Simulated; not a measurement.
# AlN: F on a N site

Aim: put F on a N site into a supercell of AlN, relax it, and see where its spin, its levels and any extra charge sit.

Program: an electronic-structure code. Level of theory: DFT PBE, scalar-relativistic, plane waves, PAW. These are calculated values, not measurements.

### 1 The system as given

The structure is cubic, space group F-43m (No. 216). Conventional cell: a = 4.368 Å, b = 4.368 Å, c = 4.368 Å, α = 90.00°, β = 90.00°, γ = 90.00°. Around Al (site symmetry -43m) lie 4 N at 1.89 Å. Around N (site symmetry -43m) lie 4 Al at 1.89 Å.

As a file:

```cif
data_structure
_symmetry_space_group_name_H-M 'F-43m'
_symmetry_Int_Tables_number 216
_cell_length_a 4.3680
_cell_length_b 4.3680
_cell_length_c 4.3680
_cell_angle_alpha 90.000
_cell_angle_beta 90.000
_cell_angle_gamma 90.000
_cell_volume 83.34
loop_
_atom_site_label
_atom_site_type_symbol
_atom_site_symmetry_multiplicity
_atom_site_Wyckoff_symbol
_atom_site_fract_x
_atom_site_fract_y
_atom_site_fract_z
_atom_site_occupancy
Al1 Al 4 a 0.00000 0.00000 0.00000 1
N1 N 4 d 0.25000 0.25000 0.75000 1
```

The runs take a perfect supercell of 54 atoms; the defect goes to fractional position (0.250, 0.250, 0.250).

### 2 The perfect supercell

input.yaml reads:

```yaml
crystal:
  lattice:
    - [0.0, 6.551981, 6.551981]
    - [6.551981, 0.0, 6.551981]
    - [6.551981, 6.551981, 0.0]
  atoms:
    - { symbol: Al, position: [0.0, 0.0, 0.0] }
    - { symbol: Al, position: [0.0, 0.0, 0.333333] }
    - { symbol: Al, position: [0.0, 0.0, 0.666667] }
    - { symbol: Al, position: [0.0, 0.333333, 0.0] }
    - { symbol: Al, position: [0.0, 0.333333, 0.333333] }
    - { symbol: Al, position: [0.0, 0.333333, 0.666667] }
    - { symbol: Al, position: [0.0, 0.666667, 0.0] }
    - { symbol: Al, position: [0.0, 0.666667, 0.333333] }
    - { symbol: Al, position: [0.0, 0.666667, 0.666667] }
    - { symbol: Al, position: [0.333333, 0.0, 0.0] }
    - { symbol: Al, position: [0.333333, 0.0, 0.333333] }
    - { symbol: Al, position: [0.333333, 0.0, 0.666667] }
    - { symbol: Al, position: [0.333333, 0.333333, 0.0] }
    - { symbol: Al, position: [0.333333, 0.333333, 0.333333] }
    - { symbol: Al, position: [0.333333, 0.333333, 0.666667] }
    - { symbol: Al, position: [0.333333, 0.666667, 0.0] }
    - { symbol: Al, position: [0.333333, 0.666667, 0.333333] }
    - { symbol: Al, position: [0.333333, 0.666667, 0.666667] }
    - { symbol: Al, position: [0.666667, 0.0, 0.0] }
    - { symbol: Al, position: [0.666667, 0.0, 0.333333] }
    - { symbol: Al, position: [0.666667, 0.0, 0.666667] }
    - { symbol: Al, position: [0.666667, 0.333333, 0.0] }
    - { symbol: Al, position: [0.666667, 0.333333, 0.333333] }
    - { symbol: Al, position: [0.666667, 0.333333, 0.666667] }
    - { symbol: Al, position: [0.666667, 0.666667, 0.0] }
    - { symbol: Al, position: [0.666667, 0.666667, 0.333333] }
    - { symbol: Al, position: [0.666667, 0.666667, 0.666667] }
    - { symbol: "N", position: [0.25, 0.25, 0.25] }
    - { symbol: "N", position: [0.25, 0.25, 0.583333] }
    - { symbol: "N", position: [0.25, 0.25, 0.916667] }
    - { symbol: "N", position: [0.25, 0.583333, 0.25] }
    - { symbol: "N", position: [0.25, 0.583333, 0.583333] }
    - { symbol: "N", position: [0.25, 0.583333, 0.916667] }
    - { symbol: "N", position: [0.25, 0.916667, 0.25] }
    - { symbol: "N", position: [0.25, 0.916667, 0.583333] }
    - { symbol: "N", position: [0.25, 0.916667, 0.916667] }
    - { symbol: "N", position: [0.583333, 0.25, 0.25] }
    - { symbol: "N", position: [0.583333, 0.25, 0.583333] }
    - { symbol: "N", position: [0.583333, 0.25, 0.916667] }
    - { symbol: "N", position: [0.583333, 0.583333, 0.25] }
    - { symbol: "N", position: [0.583333, 0.583333, 0.583333] }
    - { symbol: "N", position: [0.583333, 0.583333, 0.916667] }
    - { symbol: "N", position: [0.583333, 0.916667, 0.25] }
    - { symbol: "N", position: [0.583333, 0.916667, 0.583333] }
    - { symbol: "N", position: [0.583333, 0.916667, 0.916667] }
    - { symbol: "N", position: [0.916667, 0.25, 0.25] }
    - { symbol: "N", position: [0.916667, 0.25, 0.583333] }
    - { symbol: "N", position: [0.916667, 0.25, 0.916667] }
    - { symbol: "N", position: [0.916667, 0.583333, 0.25] }
    - { symbol: "N", position: [0.916667, 0.583333, 0.583333] }
    - { symbol: "N", position: [0.916667, 0.583333, 0.916667] }
    - { symbol: "N", position: [0.916667, 0.916667, 0.25] }
    - { symbol: "N", position: [0.916667, 0.916667, 0.583333] }
    - { symbol: "N", position: [0.916667, 0.916667, 0.916667] }
basis:
  ecutwfc: 420
  fft_grid_basis: typed
kpoints:
  mp_grid: { grid: [2, 2, 2] }
hamiltonian:
  xc: pbe
  pseudopotentials: { kind: paw }
scf:
  occupations: { method: gaussian, width: 0.05 }
output:
  forces: true
  stress: false
  eigenvalues: true
  bader: false
  write_density: true
  volumetric_format: npy
```

Command:

```bash
dft run input.yaml --threads 4 --pin off --max-ram 10240MiB --backend cpu --events-out ev --progress --plain --runs-dir out
```

Standard output, cut to the lines that bear on the results:

```text
Warning: the atoms were moved onto the symmetric positions of the space group found under crystal.symmetry.tolerance 1.0e-5 (fractional; no operation is sought that the atoms, as they stand in a round, miss by more than twice it, and no atom is moved by as much as it), and the run uses [...]
Warning: RAYON_NUM_THREADS=4 ignored (pool sized by the plan → 4); use --threads N
[...]
Pseudopotentials: kind: paw
Pseudopotential: Al, paw, valence charge 3, recommended cutoff 420 eV (normal), Al.paw
Pseudopotential: N, paw, valence charge 5, recommended cutoff 420 eV (normal), N.paw
Functional definition: PBE
[...]
Crystal: 54 atoms, lattice volume = 562.533 Å³
Basis set: ecut = 420 eV, 10969 PW (Γ), exchange–correlation on 128×128×128 points (8 copies of the dense FFT grid, shifted against one another)
[...]
k-points: 3 of 8
[...]
SCF iter   1: F=—  HF=-24953.442007 eV  |F-HF|=—  |Δ(HF+E_count)|=         —  Δρ=7.39e-4  dr2=9.72e-4  ethr=1.77e-3  ⟨swp⟩=5.0  Hψ=1990  notcnv=0  defer=85
[...]
SCF iter   6: F=-24953.444190 eV  HF=-24953.444190 eV  |F-HF|=8.92e-9  |Δ(HF+E_count)|=   5.88e-8  Δρ=2.32e-6  dr2=1.89e-8  ethr=4.63e-11  ⟨swp⟩=7.7  Hψ=1372  notcnv=0
[...]
SCF converged after 6 iterations
Free energy (F): -24953.444190 eV
[...]
E sigma→0 (E₀):  -24953.444190 eV
Fermi energy:    8.634988 eV
[...]
--- Forces (eV/Å), atoms counted from 1 ---
  atom   1  Al    -0.00000000     0.00000000    -0.00000000
  atom   2  Al    -0.00000000     0.00000000    -0.00000000
  atom   3  Al    -0.00000000     0.00000000    -0.00000000
  atom   4  Al    -0.00000000     0.00000000    -0.00000000
  atom   5  Al    -0.00000000     0.00000000    -0.00000000
  atom   6  Al    -0.00000000     0.00000000    -0.00000000
  atom   7  Al    -0.00000000     0.00000000    -0.00000000
  atom   8  Al    -0.00000000     0.00000000    -0.00000000
[...]
--- Band table (eV) ---
[...]
```

It took 6.7 s on 4 threads of Arm Neoverse N1, shared host; peak memory 1.6 GiB.

### 3 Relaxing the defect cell


input.yaml reads:

```yaml
crystal:
  lattice:
    - [0.0, 6.551981, 6.551981]
    - [6.551981, 0.0, 6.551981]
    - [6.551981, 6.551981, 0.0]
  atoms:
    - { symbol: Al, position: [0.0, 0.0, 0.0] }
    - { symbol: Al, position: [0.0, 0.0, 0.333333] }
    - { symbol: Al, position: [0.0, 0.0, 0.666667] }
    - { symbol: Al, position: [0.0, 0.333333, 0.0] }
    - { symbol: Al, position: [0.00141923, 0.3267472295, 0.3310974534], spin: 0.5 }
    - { symbol: Al, position: [0.0, 0.333333, 0.666667] }
    - { symbol: Al, position: [0.0, 0.666667, 0.0] }
    - { symbol: Al, position: [0.0, 0.666667, 0.333333] }
    - { symbol: Al, position: [0.0, 0.666667, 0.666667] }
    - { symbol: Al, position: [0.333333, 0.0, 0.0] }
    - { symbol: Al, position: [0.3368837563, -0.0034937184, 0.336483879], spin: 0.5 }
    - { symbol: Al, position: [0.333333, 0.0, 0.666667] }
    - { symbol: Al, position: [0.337292512, 0.337136493, -0.0038642584], spin: 0.5 }
    - { symbol: Al, position: [0.3296632829, 0.3287432233, 0.3397539143], spin: 0.5 }
    - { symbol: Al, position: [0.333333, 0.333333, 0.666667] }
    - { symbol: Al, position: [0.333333, 0.666667, 0.0] }
    - { symbol: Al, position: [0.333333, 0.666667, 0.333333] }
    - { symbol: Al, position: [0.333333, 0.666667, 0.666667] }
    - { symbol: Al, position: [0.666667, 0.0, 0.0] }
    - { symbol: Al, position: [0.666667, 0.0, 0.333333] }
    - { symbol: Al, position: [0.666667, 0.0, 0.666667] }
    - { symbol: Al, position: [0.666667, 0.333333, 0.0] }
    - { symbol: Al, position: [0.666667, 0.333333, 0.333333] }
    - { symbol: Al, position: [0.666667, 0.333333, 0.666667] }
    - { symbol: Al, position: [0.666667, 0.666667, 0.0] }
    - { symbol: Al, position: [0.666667, 0.666667, 0.333333] }
    - { symbol: Al, position: [0.666667, 0.666667, 0.666667] }
    - { symbol: F, position: [0.2444786853, 0.2504764192, 0.2510673326], spin: 0.5 }
    - { symbol: "N", position: [0.2441171241, 0.2553754933, 0.5852414514] }
    - { symbol: "N", position: [0.2468657336, 0.2535391239, 0.9180329135] }
    - { symbol: "N", position: [0.2484942494, 0.5818991082, 0.2528303397] }
    - { symbol: "N", position: [0.25, 0.583333, 0.583333] }
    - { symbol: "N", position: [0.2459779267, 0.5846575685, 0.9218630376] }
    - { symbol: "N", position: [0.2487562528, 0.9210199075, 0.2501377834] }
    - { symbol: "N", position: [0.2448513014, 0.9216666075, 0.5871886193] }
    - { symbol: "N", position: [0.25, 0.916667, 0.916667] }
    - { symbol: "N", position: [0.5935170551, 0.2394717614, 0.2530096139] }
    - { symbol: "N", position: [0.583333, 0.25, 0.583333] }
    - { symbol: "N", position: [0.5821195171, 0.2491202902, 0.9177894005] }
    - { symbol: "N", position: [0.583333, 0.583333, 0.25] }
    - { symbol: "N", position: [0.583333, 0.583333, 0.583333] }
    - { symbol: "N", position: [0.583333, 0.583333, 0.916667] }
    - { symbol: "N", position: [0.5793314305, 0.9186365696, 0.2469828822] }
    - { symbol: "N", position: [0.583333, 0.916667, 0.583333] }
    - { symbol: "N", position: [0.583333, 0.916667, 0.916667] }
    - { symbol: "N", position: [0.9072765078, 0.2449104472, 0.2579792393] }
    - { symbol: "N", position: [0.9106318431, 0.2581059695, 0.5761778682] }
    - { symbol: "N", position: [0.916667, 0.25, 0.916667] }
    - { symbol: "N", position: [0.9119151067, 0.5831355787, 0.2519815217] }
    - { symbol: "N", position: [0.916667, 0.583333, 0.583333] }
    - { symbol: "N", position: [0.916667, 0.583333, 0.916667] }
    - { symbol: "N", position: [0.916667, 0.916667, 0.25] }
    - { symbol: "N", position: [0.916667, 0.916667, 0.583333] }
    - { symbol: "N", position: [0.916667, 0.916667, 0.916667] }
magnetization:
  spin_polarized: true
basis:
  ecutwfc: 420
  fft_grid_basis: typed
kpoints:
  mp_grid: { grid: [2, 2, 2] }
hamiltonian:
  xc: pbe
  pseudopotentials: { kind: paw }
scf:
  occupations: { method: gaussian, width: 0.05 }
output:
  forces: true
  stress: false
  eigenvalues: false
  bader: false
  write_density: false
  volumetric_format: npy
  populations: true
relax:
  adjacent_minimum: "off"
  max_steps: 25
  f_tol: 0.05
```

Command:

```bash
dft run input.yaml --threads 4 --pin off --max-ram 10240MiB --backend cpu --events-out ev --progress --plain --runs-dir out
```

Standard output:

```text
settings of this run that can trade accuracy for cost: output.eigenvalues: false. Do not mix this run's numbers with those of runs without the same settings; the input reference describes each key
Warning: RAYON_NUM_THREADS=4 ignored (pool sized by the plan → 4); use --threads N
Engine: dft, aarch64-unknown-linux-gnu
[... 2 set-up lines as earlier in the session ...]
Pseudopotential: F, paw, valence charge 7, recommended cutoff 420 eV (normal), F.paw
[... 2 set-up lines as earlier in the session ...]
  parameter kappa = 0.804
  parameter beta = 0.06672455060314922
  exchange = pbe_x(kappa = kappa, mu = beta*pi^2/3)
  correlation = pbe_c(beta = beta)
Crystal: 54 atoms, lattice volume = 562.533 Å³
Basis set: ecut = 420 eV, 10969 PW (Γ), exchange–correlation on 128×128×128 points (8 copies of the dense FFT grid, shifted against one another)
Bands: 165, of which v1, the nominal top of the filled ones, is band 109 counted from 1 (108 counted from 0)
Symmetry: 1 space group operations
Space group: P1 (ITA 1), of the structure as read, at distance tolerance 8.3e-5 Å
Magnetic group: BNS 1.1 (UNI 1), of the structure as read, at distance tolerance 8.3e-5 Å
k-points: 8
Non-local potential: Al, projectors of the file, l = 0: 2, l = 1: 2, l = 2: 1
Non-local potential: F, projectors of the file, l = 0: 2, l = 1: 2, l = 2: 1
Non-local potential: N, projectors of the file, l = 0: 2, l = 1: 2, l = 2: 1
PAW form: soft (Blöchl's): semilocal exchange-correlation on the pseudo side does not see the compensation charge
PAW one-centre angular grid: Al, 110 points (default); XC on 64 Gauss nodes
PAW one-centre angular grid: F, 110 points (default); XC on 64 Gauss nodes
PAW one-centre angular grid: N, 110 points (default); XC on 64 Gauss nodes
Initial density: superposition of atomic densities (chi_scale 0.1, normalization cell, long waves kept (reshape's long-wave potential 0.46 eV rms))
Starting moments: Σ|m| = 2.5 μB on 5 of 54 sites
Initial wavefunctions: pseudopotential atomic-orbital guess
Functional: x = pbe(κ = 0.804, μ = 0.2195149727645171), c = pbe(β = 0.06672455060314922)
SCF iter   1: F=—  HF=-25426.654004 eV  |F-HF|=—  |Δ(HF+E_count)|=         —  Δρ=8.57e-2 (↑8.57e-2 ↓7.89e-2)  dr2=2.08e2  dr2_m=3.46e-1  M=0.264 μB ∫|m|=0.449 μB  β_m=0.30  ethr=3.10e-3  ⟨swp⟩=5.5  Hψ=10720  notcnv=0  defer=451
preconditioner: auto → Kerker (q_TF=auto, 2.330 Å⁻¹)  [metal: Δε(μ)=0.011 eV  Ē_g=14.487 eV  σ=0.050 eV  W_gap=0.12  n_scr=112 (ndim 8)  ℏωp=23.1 eV  f_vac=0.000  D(μ)=19.34/eV (n_scr^D=168)]
spin=Collinear: Kerker preconditioning applied to the charge; magnetization (m = ρ↑ − ρ↓) channel mixes plain (no charge-response kernel on spin).
SCF iter   2: F=—  HF=-25390.151386 eV  |F-HF|=—  |Δ(HF+E_count)|=    3.65e1  Δρ=4.17e-2 (↑4.17e-2 ↓3.92e-2)  dr2=6.79e1  dr2_m=1.96e-1  M=0.435 μB ∫|m|=0.578 μB  β_m=0.30  ethr=3.10e-3  ⟨swp⟩=3.9  Hψ=5776  notcnv=0  defer=745
SCF iter   3: F=—  HF=-25375.349688 eV  |F-HF|=—  |Δ(HF+E_count)|=    1.48e1  Δρ=2.09e-2 (↑2.08e-2 ↓2.09e-2)  dr2=1.67e1  dr2_m=9.74e-2  M=0.471 μB ∫|m|=0.573 μB  β_m=0.30  ethr=3.10e-3  ⟨swp⟩=3.6  Hψ=5007  notcnv=0  defer=783
SCF iter   4: F=—  HF=-25372.547873 eV  |F-HF|=—  |Δ(HF+E_count)|=    2.80e0  Δρ=1.32e-2 (↑1.32e-2 ↓1.29e-2)  dr2=5.79e0  dr2_m=6.00e-2  M=0.006 μB ∫|m|=0.243 μB  β_m=0.30  ethr=3.10e-3  ⟨swp⟩=4.2  Hψ=4840  notcnv=0  defer=791
SCF iter   5: F=—  HF=-25371.257164 eV  |F-HF|=—  |Δ(HF+E_count)|=    1.29e0  Δρ=5.76e-3 (↑5.76e-3 ↓3.89e-3)  dr2=7.67e-1  dr2_m=3.23e-2  M=0.000 μB ∫|m|=0.191 μB  β_m=0.30  ethr=2.66e-3  ⟨swp⟩=3.5  Hψ=3981  notcnv=0  defer=791
SCF iter   6: F=—  HF=-25371.154371 eV  |F-HF|=—  |Δ(HF+E_count)|=   1.03e-1  Δρ=4.16e-3 (↑4.16e-3 ↓3.78e-3)  dr2=3.41e-1  dr2_m=1.73e-2  M=0.000 μB ∫|m|=0.149 μB  β_m=0.30  ethr=3.52e-4  ⟨swp⟩=3.2  Hψ=4407  notcnv=0  defer=793
[... 132 lines left out ...]
    - { symbol: Al, position: [0.6672486714531424, 0.6656099738530262, 0.6683504043109957] }
    - { symbol: F, position: [0.18041074200568463, 0.31908296064664543, 0.18141593650488141] }
    - { symbol: N, position: [0.2483852718159295, 0.24718254777233672, 0.5918720586333062] }
    - { symbol: N, position: [0.2521438534554787, 0.24786352448957166, 0.9113936608940265] }
    - { symbol: N, position: [0.2529346910755712, 0.5713059113213178, 0.2540622355071213] }
    - { symbol: N, position: [0.25037558714028224, 0.5830997518175693, 0.5832253869239419] }
    - { symbol: N, position: [0.2521938659334293, 0.5884446591241383, 0.9113212545224613] }
    - { symbol: N, position: [0.2529884543676156, 0.9213567150998967, 0.25410176377697047] }
    - { symbol: N, position: [0.24839437352892108, 0.9123926006121548, 0.591865407294864] }
    - { symbol: N, position: [0.2519895347175559, 0.9127038971405143, 0.9224279933271357] }
    - { symbol: N, position: [0.5907973120104898, 0.2471743281236836, 0.24946341950271672] }
    - { symbol: N, position: [0.583751213125415, 0.24947873839766732, 0.5848778705942446] }
    - { symbol: N, position: [0.5839379595290974, 0.24886191305617866, 0.9181859358792279] }
    - { symbol: N, position: [0.5820596153504198, 0.5831004648234701, 0.25154161692243027] }
    - { symbol: N, position: [0.5837334204919687, 0.5817096968719141, 0.5848730572559511] }
    - { symbol: N, position: [0.5852051309672572, 0.5812594214285844, 0.9180988151416763] }
    - { symbol: N, position: [0.5907615792069821, 0.9124275849003173, 0.24946679973158703] }
    - { symbol: N, position: [0.5840319922035767, 0.9153290589008788, 0.5851244797550327] }
    - { symbol: N, position: [0.5852336694718194, 0.9152294948524515, 0.9181079770962361] }
    - { symbol: N, position: [0.910258348102635, 0.24787494586377917, 0.25328419515146394] }
    - { symbol: N, position: [0.917078364855989, 0.24884389052228123, 0.5850761013191659] }
    - { symbol: N, position: [0.9174288327010831, 0.24710403907033318, 0.9185286796576273] }
    - { symbol: N, position: [0.9101847745950693, 0.5884025141394791, 0.25333280500762956] }
    - { symbol: N, position: [0.9170009374472248, 0.5812537049213529, 0.5863108631052498] }
    - { symbol: N, position: [0.9183807978812537, 0.5809443914855457, 0.9195416405111514] }
    - { symbol: N, position: [0.9213375055183595, 0.9127071295157856, 0.2530815047249625] }
    - { symbol: N, position: [0.9169888361965249, 0.9152246919688639, 0.5863391725134973] }
    - { symbol: N, position: [0.9174382025804525, 0.9166999821887393, 0.9185462706255108] }
--- Löwdin populations: 54 sites ---
  site symbol       q [e]    m [muB]
     0     Al      1.9244    -0.0000
     1     Al      1.9311    -0.0000
     2     Al      1.9161    -0.0000
     3     Al      1.9127    -0.0000
     4     Al      1.8720    -0.0000
     5     Al      1.9159    -0.0000
     6     Al      1.9127    -0.0000
     7     Al      1.9310    -0.0000
     8     Al      1.9246    -0.0000
     9     Al      1.9310    -0.0000
    10     Al      2.2442     0.0000
    11     Al      1.9255     0.0000
    12     Al      1.8718    -0.0000
    13     Al      2.2440    -0.0000
    14     Al      1.9274    -0.0000
    15     Al      1.9310    -0.0000
    16     Al      1.9393    -0.0000
    17     Al      1.9274    -0.0000
    18     Al      1.9160    -0.0000
    19     Al      1.9256     0.0000
    20     Al      1.9232    -0.0000
    21     Al      1.9159    -0.0000
    22     Al      1.9274    -0.0000
    23     Al      1.9311    -0.0000
    24     Al      1.9246    -0.0000
    25     Al      1.9274    -0.0000
    26     Al      1.9232    -0.0000
    27      F      7.4366    -0.0000
    28      N      6.0225     0.0000
    29      N      6.0288     0.0000
    30      N      5.9818     0.0000
    31      N      6.0143     0.0000
    32      N      6.0288     0.0000
    33      N      5.9819     0.0000
    34      N      6.0224     0.0000
    35      N      6.0129     0.0000
    36      N      6.0224     0.0000
    37      N      6.0126     0.0000
    38      N      6.0097     0.0000
    39      N      6.0143     0.0000
    40      N      6.0126     0.0000
    41      N      6.0179    -0.0000
    42      N      6.0223     0.0000
    43      N      6.0147     0.0000
    44      N      6.0179    -0.0000
    45      N      6.0288     0.0000
    46      N      6.0096     0.0000
    47      N      6.0173     0.0000
    48      N      6.0288     0.0000
    49      N      6.0179    -0.0000
    50      N      6.0142     0.0000
    51      N      6.0129     0.0000
    52      N      6.0179     0.0000
    53      N      6.0172     0.0000
  spilling = 0.007636 (of n_electrons = 218.000000)
settings of this run that can trade accuracy for cost: output.eigenvalues: false. Do not mix this run's numbers with those of runs without the same settings; the input reference describes each key
```

It took 11 min on 4 threads of Arm Neoverse N1, shared host; peak memory 2.8 GiB.

| step | energy from step 1 (eV) | largest force component (eV/Å) |
| --- | --- | --- |
| 1 | 0.000 | 2.864 |
| 2 | -1.053 | 1.661 |
| 3 | -1.585 | 0.218 |
| 4 | -1.617 | 0.269 |
| 5 | -1.633 | 0.222 |
| 6 | -1.701 | 0.257 |
| 7 | -1.757 | 0.444 |
| 8 | -1.809 | 0.775 |
| 9 | -1.849 | 0.338 |
| 10 | -1.896 | 0.163 |
| 11 | -1.902 | 0.150 |
| 12 | -1.910 | 0.021 |
| 13 | -1.910 | 0.021 |

[end of part 1 of 3]
